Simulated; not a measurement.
# CH₄O₂Sn: single points with varied inputs, part 2 of 2

Gaussian basis; the settings change from run to run. The steps go on from the part before.

### Step 9. B3LYP/def2-SVP

This run has D3(BJ) dispersion, high accuracy.

The input, in.yaml:

```yaml
crystal:
  periodic: [false, false, false]
  atoms:
    - {symbol: O, position_ang: [-1.118086, -0.241498, -1.690175]}
    - {symbol: C, position_ang: [-0.442750, 0.628498, -1.214227]}
    - {symbol: Sn, position_ang: [0.540182, 0.187120, 0.714882]}
    - {symbol: O, position_ang: [-0.114082, -1.641133, 0.989513]}
    - {symbol: H, position_ang: [-0.335364, 1.602649, -1.743328]}
    - {symbol: H, position_ang: [-0.007183, 1.156090, 2.009943]}
    - {symbol: H, position_ang: [2.245053, 0.143555, 0.628957]}
    - {symbol: H, position_ang: [-0.675670, -1.892482, 0.248536]}
basis:
  gaussian: {orbitals: def2-SVP}
hamiltonian: {xc: {name: B3LYP}, dispersion: d3bj}
accuracy: high
output: {forces: true}
```

The run is started by

```console
> dft run in.yaml --threads 2 --pin off --events-out ev --progress --plain --max-ram 4352MiB
```

Output:

```text
Functional definition: B3LYP
  name "B3LYP"
  cite "Stephens, Devlin, Chabalowski & Frisch, J. Phys. Chem. 98, 11623 (1994) doi:10.1021/j100096a001"
  cite "Becke, Phys. Rev. A 38, 3098 (1988) doi:10.1103/PhysRevA.38.3098"
  cite "Lee, Yang & Parr, Phys. Rev. B 37, 785 (1988) doi:10.1103/PhysRevB.37.785"
  cite "Vosko, Wilk & Nusair, Can. J. Phys. 58, 1200 (1980) doi:10.1139/p80-159"
  parameter a0 = 0.2
  parameter ax = 0.72
  parameter ac = 0.81
  exchange = (1 - a0 - ax)*slater_x + ax*b88_x + a0*exact_x
  correlation = (1 - ac)*vwn_rpa_c + ac*lyp_c
2092 factors; integrals over basis functions are off by at most 3.9e-9 eV
mean field evaluation 1: about -11016.1481 eV, gradient 6.5e1 eV
mean field evaluation 2: about -10974.7831 eV, gradient 1.5e2 eV
mean field evaluation 4: about -11023.9327 eV, gradient 1.0e1 eV
mean field evaluation 8: about -11024.3044 eV, gradient 1.3e0 eV
mean field evaluation 16: about -11024.3084 eV, gradient 4.1e-5 eV
mean field -11024.30839574 eV, -405.1358609987 hartree, gradient 5.3e-8 eV, S^2 0.000000; 0 other end points of the search recorded, 0 dependent functions left out
the calculation of the forces begins
reference -11024.30843705 eV, -405.1358625169 hartree; 24, 24 occupied and 64, 64 virtual orbitals, 2092 factors
Total energy: -11024.57710603 eV, -405.1457359199 hartree
Atom 0 at    -1.118086    -0.241498    -1.690175 Å, force    -0.295219    -0.447059    -0.158016 eV/Å
Atom 1 at    -0.442750     0.628498    -1.214227 Å, force     0.095329     0.153831     0.044025 eV/Å
Atom 2 at     0.540182     0.187120     0.714882 Å, force     0.281223     0.557090     0.051123 eV/Å
Atom 3 at    -0.114082    -1.641133     0.989513 Å, force    -0.067348    -0.644316     0.365699 eV/Å
Atom 4 at    -0.335364     1.602649    -1.743328 Å, force     0.064807     0.332153    -0.135354 eV/Å
Atom 5 at    -0.007183     1.156090     2.009943 Å, force    -0.062204     0.119795     0.141858 eV/Å
Atom 6 at     2.245053     0.143555     0.628957 Å, force     0.195516     0.004639    -0.015953 eV/Å
Atom 7 at    -0.675670    -1.892482     0.248536 Å, force    -0.212104    -0.076133    -0.293382 eV/Å
Dipole moment:     0.164766     0.544308    -0.129146 e Å
```

Wall time 5.5 s (2 threads of Arm Neoverse V2, shared host).

Largest force 0.744 eV/Å, dipole 2.80 D.

### Step 10. B3LYP/def2-TZVP

Set apart from the defaults: unrestricted orbitals, D3(BJ) dispersion.

Edit in.yaml of step 9 so:

```diff
@@ -12,5 +12,5 @@
 basis:
-  gaussian: {orbitals: def2-SVP}
+  gaussian: {orbitals: def2-TZVP}
+magnetization: {spin_polarized: true, initial_magnetization: 0}
 hamiltonian: {xc: {name: B3LYP}, dispersion: d3bj}
-accuracy: high
 output: {forces: true}
```

Launched as before.

Output:

```text
Functional definition: B3LYP
  name "B3LYP"
  cite "Stephens, Devlin, Chabalowski & Frisch, J. Phys. Chem. 98, 11623 (1994) doi:10.1021/j100096a001"
  cite "Becke, Phys. Rev. A 38, 3098 (1988) doi:10.1103/PhysRevA.38.3098"
  cite "Lee, Yang & Parr, Phys. Rev. B 37, 785 (1988) doi:10.1103/PhysRevB.37.785"
  cite "Vosko, Wilk & Nusair, Can. J. Phys. 58, 1200 (1980) doi:10.1139/p80-159"
  parameter a0 = 0.2
  parameter ax = 0.72
  parameter ac = 0.81
  exchange = (1 - a0 - ax)*slater_x + ax*b88_x + a0*exact_x
  correlation = (1 - ac)*vwn_rpa_c + ac*lyp_c
1090 factors; their error is unknown
mean field evaluation 1: about -11021.3290 eV, gradient 5.3e1 eV
mean field evaluation 2: about -10972.5545 eV, gradient 1.2e2 eV
mean field evaluation 4: about -11030.6406 eV, gradient 1.0e1 eV
mean field evaluation 8: about -11031.0557 eV, gradient 2.8e-1 eV
mean field evaluation 16: about -11031.1182 eV, gradient 1.8e-4 eV
mean field -11031.11823338 eV, -405.3861179163 hartree, gradient 5.2e-5 eV, S^2 0.000000; 0 other end points of the search recorded, 0 dependent functions left out
the calculation of the forces begins
reference -11031.11850901 eV, -405.3861280455 hartree; 24, 24 occupied and 143, 143 virtual orbitals, 1090 factors
Total energy: -11031.38717799 eV, -405.3960014485 hartree
Atom 0 at    -1.118086    -0.241498    -1.690175 Å, force    -0.162571    -0.188710    -0.128250 eV/Å
Atom 1 at    -0.442750     0.628498    -1.214227 Å, force     0.062646     0.234403    -0.067282 eV/Å
Atom 2 at     0.540182     0.187120     0.714882 Å, force     0.167545     0.258101     0.084913 eV/Å
Atom 3 at    -0.114082    -1.641133     0.989513 Å, force    -0.035213    -0.253321     0.128993 eV/Å
Atom 4 at    -0.335364     1.602649    -1.743328 Å, force     0.000374    -0.012063     0.008210 eV/Å
Atom 5 at    -0.007183     1.156090     2.009943 Å, force    -0.021519     0.037004     0.059949 eV/Å
Atom 6 at     2.245053     0.143555     0.628957 Å, force     0.073636    -0.005318     0.001824 eV/Å
Atom 7 at    -0.675670    -1.892482     0.248536 Å, force    -0.084898    -0.070095    -0.088358 eV/Å
Dipole moment:     0.194101     0.584823    -0.110614 e Å
```

Wall time 6.5 s (2 threads of Arm Neoverse V2, shared host); peak memory 0.44 GiB.

Largest force 0.319 eV/Å, dipole 3.01 D, ⟨S²⟩ 0.000.

### Step 11. The runs in one table

| level | charge | multiplicity | geometry | functions | energy (eV) | time |
| --- | --- | --- | --- | --- | --- | --- |
| revPBE0/STO-3G | 0 | 1 | shaken | 46 | -167438.764 | 2.7 s |
| r2SCAN50/def2-SVPD | 0 | 3 | relaxed | 130 | -11016.597 | 73 s |
| PBE0-DH/x2c-TZVPPall | 0 | 1 | relaxed | 209 | -173255.619 | 25 s |
| SPW92/ANO-RCC-VTZP | -1 | 2 | shaken | 214 | -173055.898 | 14 s |
| RPBE/x2c-TZVPPall | 0 | 1 | shaken | 209 | -173272.415 | 3.2 s |
| HSE06/STO-3G | 0 | 1 | relaxed, point charge | 46 | -167436.592 | 1.4 s |
| B97M-V/def2-mTZVP | 0 | 1 | relaxed | 115 | -11027.298 | 53 s |
| B3LYP/def2-SVP | 0 | 1 | relaxed | 88 | -11024.577 | 5.5 s |
| B3LYP/def2-TZVP | 0 | 1 | relaxed | 167 | -11031.387 | 6.5 s |

### Step 12. What came out

This closing draws on all 2 parts.

| quantity | value |
| --- | --- |
| runs | 9 |
| quickest | HSE06/STO-3G, 1.4 s |
| slowest | r2SCAN50/def2-SVPD, 73 s |
| spread of total energies, same state and geometry | 162231.0 eV |
| dipole, same state and geometry | 2.79 to 3.06 D |

In words: r2SCAN50/def2-SVPD took 54 times as long as HSE06/STO-3G. The jobs differ in tasks and options as well as level. Total energies at one charge and spin differ by 162231 eV between levels, so only differences within one level mean anything. Some of these runs are scalar-relativistic and others not, which shifts the totals of all-electron atoms past neon by eV; core potentials, where a basis has them, take the core out of the total altogether. At the PBE0-D4/def2-TZVP geometry and in the same state, runs without warnings or point charges leave forces up to 0.74 eV/Å (B3LYP/def2-SVP), against 52.9 eV/Å where the atoms were moved. At that geometry and state the dipole changes by 10 % between the lowest and highest value.
